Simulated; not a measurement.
**CF₆Sn: trial inputs and their diagnosis**

Aim: try 3 inputs for CF₆Sn as typed, read how each ends, and find what has to change.

Method: the settings change from run to run; program: unnamed code, Gaussian basis.

## 1. The geometry

An earlier PBE0-D4 in a triple-zeta def2 set relaxation fixed the geometry. Sn takes a core potential in def2 sets; no spin-orbit term is included.

SMILES `F[C](F)(F)[Sn]([F])([F])[F]`, 8 atoms, charge 0, spin multiplicity 1.

Atoms are counted from 1 here; the program's logs count them from 0.

Bond lengths: F1–C2 1.329 Å, C2–F3 1.329 Å, C2–F4 1.329 Å, C2–Sn5 2.204 Å, Sn5–F6 1.889 Å, Sn5–F7 1.889 Å, Sn5–F8 1.889 Å. Angles: F1–C2–F3 108.6°, F1–C2–F4 108.6°, F1–C2–Sn5 110.4°, F3–C2–F4 108.6°, F3–C2–Sn5 110.4°, F4–C2–Sn5 110.4°, C2–Sn5–F6 112.4°, C2–Sn5–F7 112.4°, C2–Sn5–F8 112.4°, F6–Sn5–F7 106.4°, F6–Sn5–F8 106.4°, F7–Sn5–F8 106.4°.

## 2. Try 1

The input, in.yaml:

```yaml
crystal:
  periodic: [false, false, false]
  atoms:
    - {symbol: F, position_ang: [0.955813, -1.003109, 1.550866]}
    - {symbol: C, position_ang: [0.961394, -0.687064, 0.260023]}
    - {symbol: F, position_ang: [0.941114, -1.809949, -0.450549]}
    - {symbol: F, position_ang: [2.087341, -0.035153, -0.011047]}
    - {symbol: Sn, position_ang: [-0.785583, 0.563188, -0.231039]}
    - {symbol: F, position_ang: [-0.814235, 2.176429, 0.751155]}
    - {symbol: h, position_ang: [-0.832850, 1.048945, -2.055822]}
    - {symbol: F, position_ang: [-2.420895, -0.310289, 0.130613]}
basis:
  gaussian: {orbitals: def2-SVP, nuclear_model: gaussian}
hamiltonian: {xc: {name: wB97X}, pseudopotentials: {relativity: scalar}}
accuracy: high
scf: {lower_state_search: full}
output: {forces: true}
```

On the command line:

```console
dft run in.yaml --threads 4 --pin off --events-out ev --progress --plain --max-ram 11315MiB
```

What it wrote:

```text
Error: YAML parse error: error: line 10 column 16: `h` is not an element symbol (H … Og, case-exact)
  --> <input>:10:16
   |
 8 |     - {symbol: Sn, position_ang: [-0.785583, 0.563188, -0.231039]}
 9 |     - {symbol: F, position_ang: [-0.814235, 2.176429, 0.751155]}
10 |     - {symbol: h, position_ang: [-0.832850, 1.048945, -2.055822]}
   |                ^ `h` is not an element symbol (H … Og, case-exact)
11 |     - {symbol: F, position_ang: [-2.420895, -0.310289, 0.130613]}
12 | basis:
   |
```

Run time: 0.05 s. Hardware: 4 threads of Arm Neoverse V2, shared host.

Diagnosis: Refused before any calculation. An element symbol is wrong. Fix: correct the symbol.

## 3. Try 2

The input, in.yaml:

```yaml
crystal:
  periodic: [false, false, false]
  atoms:
    - {symbol: F, position_ang: [1.049069, -1.206602, 1.532024]}
    - {symbol: C, position_ang: [0.991949, -0.834064, -0.011600]}
    - {symbol: F, position_ang: [0.914640, -1.724443, -0.849747]}
    - {symbol: F, position_ang: [2.157970, 0.147184, 0.027232]}
    - {symbol: Sn, position_ang: [-0.762401, 0.841253, -0.013999]}
    - {symbol: F, position_ang: [-0.803785, 2.070085, 0.739629]}
    - {symbol: F, position_ang: [-0.777093, 0.983945, -2.178841]}
    - {symbol: F, position_ang: [-2.314415, -0.192702, 0.362186]}
basis:
  gaussian: {orbitals: cc-pVTZ-rifit}
hamiltonian: {xc: {name: BLYP}, dispersion: d3bjatm}
output: {forces: true}
```

Same command.

What it wrote:

```text
Functional definition: BLYP
  name "BLYP"
  cite "Becke, Phys. Rev. A 38, 3098 (1988) doi:10.1103/PhysRevA.38.3098"
  cite "Lee, Yang & Parr, Phys. Rev. B 37, 785 (1988) doi:10.1103/PhysRevB.37.785"
  parameter beta = 0.0042
  parameter a = 0.04918
  parameter b = 0.132
  parameter c = 0.2533
  parameter d = 0.349
  exchange = b88_x(beta = beta)
  correlation = lyp_c(a = a, b = b, c = c, d = d)
Error: <dir> the basis set cc-pVTZ-RIFIT has no functions for Sn
```

Run time: 0.05 s. Hardware: 4 threads of Arm Neoverse V2, shared host.

**Diagnosis.** Refused before any calculation. The basis set is misnamed or doesn't suit the job. Its coordinates are also moved off the relaxed structure (shortest distance 1.23 Å, against 1.33 Å), and have to be restored too. To mend it, name an orbital basis set that the library holds for every element here.

## 4. Try 3

The input, in.yaml:

```yaml
crystal:
  periodic: [false, false, false]
  atoms:
    - {symbol: F, position_ang: [0.955813, -1.003109, 1.550866]}
    - {symbol: C, position_ang: [0.961394, -0.687064, 0.260023]}
    - {symbol: F, position_ang: [0.941114, -1.809949, -0.450549]}
    - {symbol: F, position_ang: [2.087341, -0.035153, -0.011047]}
    - {symbol: Sn, position_ang: [-0.785583, 0.563188, -0.231039]}
    - {symbol: F, position_ang: [-0.814235, 2.176429, 0.751155]}
    - {symbol: F, position_ang: [-0.832850, 1.048945, -2.055822]}
    - {symbol: F, position_ang: [-2.420895, -0.310289, 0.130613]}
basis:
  gaussian: {orbitals: ANO-RCC-VTZP, fitting: {mean_field: cc-pVTZ-jkfit}}
total_charge: 3
magnetization: {spin_polarized: true, initial_magnetization: 1}
hamiltonian: {xc: {name: PBEsol}}
scf: {lower_state_search: off}
output: {forces: true}
```

The command is unchanged.

What it wrote:

```text
Functional definition: PBEsol
  name "PBEsol"
  cite "Perdew et al., Phys. Rev. Lett. 100, 136406 (2008) doi:10.1103/PhysRevLett.100.136406"
  cite "Perdew, Burke & Ernzerhof, Phys. Rev. Lett. 77, 3865 (1996) doi:10.1103/PhysRevLett.77.3865"
  parent pbesol
  exchange = pbesol_x
  correlation = pbesol_c
these checks for a lower state are left out or cut short: stability, starts, cluster_reference, orbital_swaps, neighbouring_geometries, increment
Error: <dir> the basis set cc-pVTZ-JKFIT has no functions for Sn
```

Run time: 0.1 s. Hardware: 4 threads of Arm Neoverse V2, shared host.

Diagnosis: The program refused the input. The fitting set named has no entry for an element of this molecule. Cure: leave the fitting key out, or name a set that covers all elements and suits the basis. The input also asks for charge 3 and multiplicity 2, not those of the species named; set them back first.

## 5. How the tries ended

| try | level | ended | cause | time |
| --- | --- | --- | --- | --- |
| 1 | wB97X/def2-SVP | refused | an element symbol is wrong | 0.05 s |
| 2 | BLYP/cc-pVTZ-rifit | refused | the basis set is misnamed or doesn't suit the job | 0.05 s |
| 3 | PBEsol/ANO-RCC-VTZP | refused | the fitting set named has no entry for an element of this molecule | 0.1 s |

3 refused. A refusal costs next to no computing time.
